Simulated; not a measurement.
# RuH2 (triplet): trial inputs and their diagnosis at a displaced geometry (v1)

3 inputs are run for RuH2 (triplet) as typed; the log has to tell whether the result can be used and what must change.

Computed with an electronic-structure code, Gaussian basis. Level: the settings change from run to run.

22 further runs of the same task are left out: 8 that didn't finish, 14 set aside as unsound or not needed.

## Step 1: What is computed

The geometry is a PBE0/def2-TZVP stationary point (not a proven minimum) with its atoms shifted at random (size 0.040 Å). No spin-orbit coupling is included. Elements past krypton take def2 core potentials.

3 atoms, charge 0, spin multiplicity 3.

Atoms are counted from 1 here; the program's logs count them from 0.

Bond lengths: Ru1–H2 1.541 Å, Ru1–H3 1.491 Å. Angles: H2–Ru1–H3 74.8°.

## Step 2: Input 1

Contents of in.yaml:

```yaml
crystal:
  periodic: [false, false, false]
  atoms:
    - {symbol: Ru, position_ang: [-0.000453, -0.000264, -0.023552]}
    - {symbol: H, position_ang: [-0.001286, 0.933275, 1.202141]}
    - {symbol: H, position_ang: [0.046678, -0.906779, 1.159527]}
basis:
  gaussian: {orbitals: def2-SVP}
magnetization: {spin_polarized: false, initial_magnetization: 2}
hamiltonian: {xc: r2scan}
correlation: {method: fic_mrcisd_q, electrons: outside_noble_gas, active_space: {window: {electrons: 4, orbitals: 4}}}
```

Started as:

```sh
dft run in.yaml --threads 1 --pin off --events-out ev --progress --plain --max-ram 2393MiB
```

What it wrote:

```text
Error: invalid value for `correlation.active_space`: it starts from restricted Hartree–Fock orbitals; set hamiltonian.xc: hf without magnetization.spin_polarized
```

Wall time 0.07 s (1 thread of AMD EPYC, shared host).

What is wrong: The run was refused. An active space is asked on a functional's orbitals. Fix: start from Hartree-Fock.

## Step 3: Input 2

Contents of in.yaml:

```yaml
crystal:
  periodic: [false, false, false]
  atoms:
    - {symbol: Ru, position_ang: [-0.000453, -0.000264, -0.023552]}
    - {symbol: H, position_ang: [-0.001286, 0.933275, 1.202141]}
    - {symbol: H, position_ang: [0.046678, -0.906779, 1.159527]}
basis:
  gaussian: {orbitals: def2-SVP}
magnetization: {spin_polarized: false, initial_magnetization: 2}
correlation: {method: fic_mrcisd_q, electrons: all}
scf: {omitted_lower_state_checks: [cluster_reference]}
output: {forces: true}
```

Launched as before.

What it wrote:

```text
Error: this correlation method needs an active space: name one as the reference
```

It took 0.07 s on 1 thread of AMD EPYC, shared host.

**Diagnosis.** The run was refused. This method needs an active space and has none. Fix: add an active_space block.

## Step 4: Input 3

Contents of in.yaml:

```yaml
crystal:
  periodic: [false, false, false]
  atoms:
    - {symbol: Ru, position_ang: [-0.000453, -0.000264, -0.023552]}
    - {symbol: H, position_ang: [-0.001286, 0.933275, 1.202141]}
    - {symbol: H, position_ang: [0.046678, -0.906779, 1.159527]}
basis:
  gaussian: {orbitals: def2-SVP}
magnetization: {spin_polarized: false, initial_magnetization: 2}
correlation: {method: fic_mrcisd_q, electrons: outside_noble_gas, active_space: {window: {electrons: 4, orbitals: 4}, states: [{multiplicity: 3, weights: [1, 1, 1, 1, 1, 1, 1, 1, 1, 1, 1, 1, 1, 1, 1, 1, 1, 1, 1, 1, 1, 1, 1, 1, 1, 1, 1, 1, 1, 1]}]}}
```

The command is unchanged.

What it wrote:

```text
Functional definition: HF
  name "HF"
  cite "Fock, Z. Phys. 61, 126 (1930) doi:10.1007/BF01340294"
  parent pbe
  exchange = exact_x
  correlation = 0
756 factors; integrals over basis functions are off by at most 1.7e-7 eV
mean field evaluation 1: about -2587.7378 eV, gradient 2.5e1 eV
mean field evaluation 2: about -2587.8014 eV, gradient 2.5e1 eV
mean field evaluation 4: about -2589.5632 eV, gradient 4.0e0 eV
mean field evaluation 8: about -2589.7148 eV, gradient 7.4e-1 eV
mean field evaluation 16: about -2589.7597 eV, gradient 7.3e-4 eV
mean field evaluation 32: about -2589.3835 eV, gradient 1.7e-1 eV
mean field evaluation 64: about -2589.5129 eV, gradient 7.2e-1 eV
mean field evaluation 96: about -2589.4029 eV, gradient 7.4e-1 eV
mean field evaluation 128: about -2589.6553 eV, gradient 5.7e-1 eV
mean field evaluation 160: about -2589.3840 eV, gradient 2.6e-3 eV
mean field evaluation 192: about -2588.1954 eV, gradient 2.2e1 eV
mean field evaluation 224: about -2589.7597 eV, gradient 7.8e-5 eV
mean field -2589.75973453 eV, -95.1719148416 hartree, gradient 7.1e-6 eV, S^2 2.000000; 20 other end points of the search recorded, 0 dependent functions left out
reference -2589.75973453 eV, -95.1719148416 hartree; 10, 8 occupied and 31, 33 virtual orbitals, 756 factors
Error: 30 states are sought, and the space of determinants holds 15 states of this symmetry and spin
```

It took 7.5 s on 1 thread of AMD EPYC, shared host.

**Diagnosis.** The run stopped with an error. The list of states asked for (weights, spin or count) can't be met. Cure: mend what the message names.

## Step 5: How the runs ended

```csv
input,level,ended,cause,time
1,"MRCISD+Q(4,4)/def2-SVP",refused,an active space is asked on a functional's orbitals,0.07 s
2,'fic_mrcisd_q'/def2-SVP,refused,this method needs an active space and has none,0.07 s
3,"MRCISD+Q(4,4)/def2-SVP",stopped by an error,"the list of states asked for (weights, spin or count) can't be met",7.5 s
```

2 refused, 1 stopped by an error.
